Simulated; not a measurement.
# Te: stress in a strained cell, part 2 of 2

Te is deformed so: equal xx and yy strain of +3 %. What stress and forces result, by LAPW, PAW and all-electron datasets made for the crystal?

DFT LDA; a database cell (COD). «Crystal datasets» are all-electron PAW datasets made for this crystal. The steps go on from the part before.

## (5) Datasets made for this crystal

input.yaml

```yaml
crystal:
  lattice:
    - [4.361123, -2.442336, 0.0]
    - [4.361123, 2.442336, 0.0]
    - [-0.1343635, 0.0, 3.95735]
  atoms:
    - { symbol: Te, position: [0.676, 0.676, 0.675] }
    - { symbol: Te, position: [0.324, 0.324, 0.325] }
    - { symbol: Te, position: [0.0, 0.0, 0.0] }
kpoints:
  mp_grid: { grid: [8, 8, 8] }
scf:
  occupations: { method: fermi_dirac, width: 0.05 }
hamiltonian:
  xc: lda
  pseudopotentials: { kind: all_electron, datasets: crystal }
output:
  forces: true
  stress: true
  eigenvalues: true
  efg: { contact_densities: true }
```

Started as:

```bash
$ dft run input.yaml --threads 1 --pin off --max-ram 6144MiB --backend cpu --events-out ev --progress --plain --runs-dir out
```

Standard output:

```text
hamiltonian.pseudopotentials.datasets: crystal makes datasets for this crystal and solves the spheres of its atoms anew in each pass: cutoff 160.0 eV, the density's 800.0 eV; for an error of 0.50 meV an atom under PBE, 1.5 meV for the cell; an energy difference from a run of another recipe may be off by several times the error for the cell, under r2SCAN by more, where some 0.1 meV an atom stays at smaller errors; Te in spheres of 1.376 Å, 6 of its electrons in bands, 10 on its site; only band paths and densities of states list, in semicore columns, the levels of the semicore shells that are solved separately: 4d of Te
Te: output.efg is read without spin–orbit coupling, which moves field gradients at and beside such atoms by some per cent and up to a factor of two; PAW files take it under magnetization.noncollinear and magnetization.spin_orbit
Engine: dft
Pseudopotentials: kind: all_electron
Pseudopotential: Te, paw, valence charge 16, recommended cutoff 160 eV (normal), Koelling and Harmon's equation, gaussian nucleus
Functional definition: SPW92
  exchange = slater_x
  correlation = pw_c
Crystal: 3 atoms, lattice volume = 84.302 Å³
Basis set: ecut = 160 eV, 381 PW (Γ)
Bands: 13, of which v1, the nominal top of the filled ones, is band 9 counted from 1 (8 counted from 0)
Symmetry: 4 space group operations
Space group: C2/m (ITA 12), of the structure as read, at distance tolerance 4.4e-5 Å
k-points: 150 of 512
Non-local potential: Te, projectors of the file, l = 0: 1, l = 1: 1
PAW form: soft (Blöchl's): semilocal exchange-correlation on the pseudo side does not see the compensation charge
PAW one-centre angular grid: Te, 110 points (default); XC on its mesh's 1857 points in the sphere
Initial density: superposition of atomic densities (neutral atoms: chi_scale 0, normalization atom)
Initial wavefunctions: pseudopotential atomic-orbital guess
Functional: x = slater, c = lda
iter 1 solved again at ethr=3.81e-4 eV; its pass at ethr=1.00e-1 eV (dr2=6.86e-2 eV) is discarded
SCF iter   1: F=—  HF=-554195.091969 eV  |F-HF|=—  |Δ(HF+E_count)|=         —  Δρ=1.00e-2  dr2=5.34e-2  ethr=3.81e-4  ⟨swp⟩=7.0  Hψ=14163  notcnv=2
preconditioner: auto → Kerker (q_TF=auto, 2.109 Å⁻¹)  [metal: Δε(μ)=0.010 eV  Ē_g=8.191 eV  σ=0.050 eV  W_gap=0.05  n_scr=10 (ndim 8)  ℏωp=17.2 eV  f_vac=0.000  D(μ)=1.67/eV (n_scr^D=8)]
SCF iter   2: F=—  HF=-554195.067446 eV  |F-HF|=—  |Δ(HF+E_count)|=   2.45e-2  Δρ=5.79e-3  dr2=1.77e-2  ethr=2.96e-4  ⟨swp⟩=2.3  Hψ=3845  notcnv=0  defer=35
iter 3 solved again at ethr=2.12e-6 eV; its pass at ethr=9.85e-5 eV (dr2=3.81e-4 eV) is discarded
SCF iter   3: F=—  HF=-554195.057258 eV  |F-HF|=—  |Δ(HF+E_count)|=   1.02e-2  Δρ=7.93e-4  dr2=3.68e-4  ethr=2.12e-6  ⟨swp⟩=2.6  Hψ=8134  notcnv=0  defer=19
SCF iter   4: F=—  HF=-554195.057154 eV  |F-HF|=—  |Δ(HF+E_count)|=   1.05e-4  Δρ=3.33e-4  dr2=7.00e-5  ethr=2.04e-6  ⟨swp⟩=2.1  Hψ=3415  notcnv=0  defer=15
SCF iter   5: F=—  HF=-554195.057137 eV  |F-HF|=—  |Δ(HF+E_count)|=   1.66e-5  Δρ=3.18e-5  dr2=8.84e-7  ethr=3.89e-7  ⟨swp⟩=2.1  Hψ=3398  notcnv=0  defer=12
SCF iter   6: F=—  HF=-554195.057137 eV  |F-HF|=—  |Δ(HF+E_count)|=   3.83e-7  Δρ=9.73e-6  dr2=7.19e-8  ethr=4.91e-9  ⟨swp⟩=3.2  Hψ=4628  notcnv=0  defer=10
SCF iter   7: F=-554195.057137 eV  HF=-554195.057137 eV  |F-HF|=1.26e-8  |Δ(HF+E_count)|=   4.24e-8  Δρ=3.83e-6  dr2=1.26e-8  ethr=4.00e-10  ⟨swp⟩=3.0  Hψ=3861  notcnv=0  defer=7
1 of the run's printed levels, from 20.47 eV on, may lie off, as they stand: their residual norms reach 0.090 eV (residual_norms_ev in the JSON report holds each one's)
SCF 1 converged in 7 iterations: F = -554195.057142 eV  dr2 = 1.26e-8
  Residual-converged pass: ⟨swp⟩=3.0  Hψ=3992  notcnv=0  max |occ|·‖R‖ = 6.4e-6 eV (tolerance 6.5e-6 eV)  dr2=1.27e-8  dr2_onsite=1.16e-8  max |Δocc| = 9.8e-9
SCF converged after 7 iterations
Free energy (F): -554195.057142 eV
Harris-Foulkes:  -554195.057142 eV  (|F-HF|=1.26e-8)
Internal energy: -554195.043305 eV  (E = F + TS)
E sigma→0 (E₀):  -554195.050224 eV
Entropy (-TS):   -0.013837 eV (-4.612 meV/atom)
Past the cutoff: the bands carry plane waves up to 1.75 times it, of which those up to 1.5 times it add -0.000191 eV an atom, each by itself; the spheres take 0.000073 eV an atom off the energy for waves past 1.75 times it
By the cutoff:   a pressure is off by up to 0.005 GPa (1.2 times the spheres' own share and the shells' term, over an atom's volume, and 0.004 GPa: a bound that held against runs at twice the plane waves)
Past the cutoffs: a stress includes 0.0018 GPa for waves and charges beyond them, in addition to the slope of what the spheres take
In the spheres:  the bands' charges fall short by 5.6e-7 e at most (sound up to 1e-3), those of shells solved beside the bands by 3.2e-7 e (sound up to 5e-4)
Fermi energy:    13.592769 eV
--- Per-component energies (eV) ---
  The terms above E_closure are by the made datasets' own strengths, without shells solved beside the bands.
--- Forces (eV/Å), atoms counted from 1 ---
  atom   1  Te    -0.22700509     0.00000000    -0.15077446
  atom   2  Te     0.22700509     0.00000000     0.15077446
  atom   3  Te     0.00000000     0.00000000     0.00000000
  max |Σ_I F_I| component: 0.00e0 eV/Å
--- Stress (GPa, compression-positive) ---
       -2.130538       0.000000       0.950557
        0.000000      -1.842425       0.000000
        0.950557       0.000000       3.005399
  P = ⅓ Tr σ = -0.3225 GPa (-3.225 kbar)
  It holds what live shells' own plane waves past their cutoff add
--- PAW observables at the nuclei: V_zz in 10²¹ V/m², potentials from the cell's mean, atoms counted from 1 ---
  atom   1  Te V_zz =   -29.768168   η = 0.1940   by run symmetry: allowed
            electrostatic potential = -8645.860733 V   contact ρ = 1462818.745052 e/Å³
  atom   2  Te V_zz =   -29.768168   η = 0.1940   by run symmetry: allowed
            electrostatic potential = -8645.860733 V   contact ρ = 1462818.745052 e/Å³
  atom   3  Te V_zz =   -33.605532   η = 0.6146   by run symmetry: allowed
            electrostatic potential = -8645.832245 V   contact ρ = 1462821.155237 e/Å³
--- Band table (eV; the first three rows and the last of 150) ---
  k-point 0: bands = ["-0.6602", "3.9415", "3.9725", "9.2314", "9.4683", "9.9730", "9.9892", "11.8177", "12.1017", "15.1109", "16.4461", "16.7428", "19.4783"]
  k-point 1: bands = ["-0.5380", "3.4457", "4.3789", "9.2902", "9.5591", "10.1149", "10.1174", "10.9667", "12.7730", "14.4661", "15.8282", "16.1408", "18.7969"]
  k-point 2: bands = ["-0.1781", "2.7826", "4.7553", "9.4418", "9.7892", "10.3379", "10.5011", "10.6033", "12.7064", "13.1767", "14.5723", "14.9006", "17.9746"]
  k-point 149: bands = ["1.8598", "2.3078", "2.6148", "7.2795", "9.9068", "9.9861", "10.0016", "10.0826", "14.8603", "14.9961", "15.4929", "16.0035", "20.4735"]
  guard bands above this table: 0 of the run's 13 bands, where the rule asks 2: the bands that hold charge and the lowest empty level above them stay in the table. A level can be missing at the table's top as with no guard band: raise scf.n_extra_bands
```

Wall time 12 s (1 thread of Arm Neoverse V2, shared host); peak memory 0.48 GiB.

Read from it: pressure -0.32 GPa; largest force 0.273 eV/Å; Vzz Te1 -29.77 (η = 0.19), Te3 -33.6 (η = 0.61) (10²¹ V/m²).

## (6) Stress and forces compared

Stress (GPa, compression positive):

| method | xx | yy | zz | yz | xz | xy |
| --- | --- | --- | --- | --- | --- | --- |
| LAPW | -2.13 | -1.84 | 3.01 | 0.00 | 0.95 | 0.00 |
| PAW | -2.16 | -1.87 | 2.99 | 0.00 | 0.95 | 0.00 |
| crystal datasets | -2.13 | -1.84 | 3.01 | 0.00 | 0.95 | 0.00 |

Forces (eV/Å):

| atom | LAPW x | LAPW y | LAPW z | PAW x | PAW y | PAW z | crystal datasets x | crystal datasets y | crystal datasets z |
| --- | --- | --- | --- | --- | --- | --- | --- | --- | --- |
| Te1 | -0.227 | 0.000 | -0.151 | -0.227 | 0.000 | -0.151 | -0.227 | 0.000 | -0.151 |
| Te2 | 0.227 | 0.000 | 0.151 | 0.227 | 0.000 | 0.151 | 0.227 | 0.000 | 0.151 |
| Te3 | 0.000 | 0.000 | 0.000 | 0.000 | 0.000 | 0.000 | 0.000 | 0.000 | 0.000 |

| method | pressure (GPa) | largest force (eV/Å) | Vzz Te1 (10²¹ V/m²) | Vzz Te3 (10²¹ V/m²) | SCF cycles, all passes |
| --- | --- | --- | --- | --- | --- |
| LAPW | -0.32 | 0.272 | – | – | 9 |
| PAW | -0.35 | 0.272 | -29.69 | -33.51 | 7 |
| crystal datasets | -0.32 | 0.273 | -29.77 | -33.61 | 7 |

## (7) What came out

This closing draws on all 2 parts.

| quantity | value |
| --- | --- |
| pressure | LAPW -0.32, PAW -0.35, crystal datasets -0.32 GPa |
| largest shear or deviatoric stress (LAPW) | 3.33 GPa |

**Reading.** The largest part of the stress beyond the pressure is 3.33 GPa in size, in the zz component; the atoms are carried along and not relaxed. No run of the undeformed cell stands beside it, so the pressure holds what the given cell had before the change. PAW: stress within 0.03 GPa of LAPW, forces within 1 meV/Å. Crystal datasets: stress within 0.01 GPa of LAPW, forces within 1 meV/Å. Spin-orbit coupling is left out, though the cell holds Te; in elements this heavy it can shift bands and gaps by tenths of an eV.
